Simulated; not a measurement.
# Pr²⁺ in [Xe] 4f3: an all-electron calculation

What are the levels of the praseodymium ion Pr2+, how large are its shells, and how does its energy divide?

The numbers are computed with a radial shooting solver on a logarithmic mesh, Libxc functionals (scalar-relativistic Kohn-Sham, revPBE, spin-polarised, spherical densities, finite nucleus; open shells are filled with parallel spins first), except any that are marked as measured or tabulated.

### 1 The atom as given

- element: praseodymium (Z = 59)
- charge: +2
- electrons: 57
- configuration: [Xe] 4f3
- nuclear rms radius: 4.8919 fm

Outer shells as boxes (Hund's rule):

Pr²⁺
```
[Xe] core
4f [↑ ][↑ ][↑ ][  ][  ][  ][  ]
```

### 2 The run

The run's settings:

```text
Z 59
configuration [Xe] 4f3
relativity scalar-relativistic
functional pbe_r,pbe
spin polarised
nucleus finite rms 4.8919 fm
c 137.035999084
```

What does the calculation give?

As calculated:

```
                        quantity                     value
                    total energy        -9236.5932 hartree
exchange-correlation share of it                    2.34 %
                            −T/E                    1.0620
          highest occupied level         4f up, -14.477 eV
    most extended occupied level  5p down, <r> = 1.76 bohr
 radius at density 0.001 e/bohr³                 3.63 bohr
    maxima of the radial density                         4
         ionisation energy, NIST          21.624 (exp.) eV
```

The radial density shows 4 maxima for 5 occupied principal shells; where shells overlap, one shows as a shoulder or not at all. Relativity lifts −T/E to 1.062. The top level binds by 14.477 eV, 67 % of the NIST ionisation energy of 21.624 eV; the potential of a semilocal functional falls off too fast, so its top eigenvalue is too shallow. Open shells are spherical and high-spin; term and fine-structure splittings are not resolved. Spin-orbit splitting is averaged out at the scalar-relativistic level.

**Sources of the measured values.**

From NIST: ionisation energy of Pr²⁺ 21.6237 ± 0.0025 eV.

Run time: the run behind this took 0.22 s on one thread (processor not recorded).
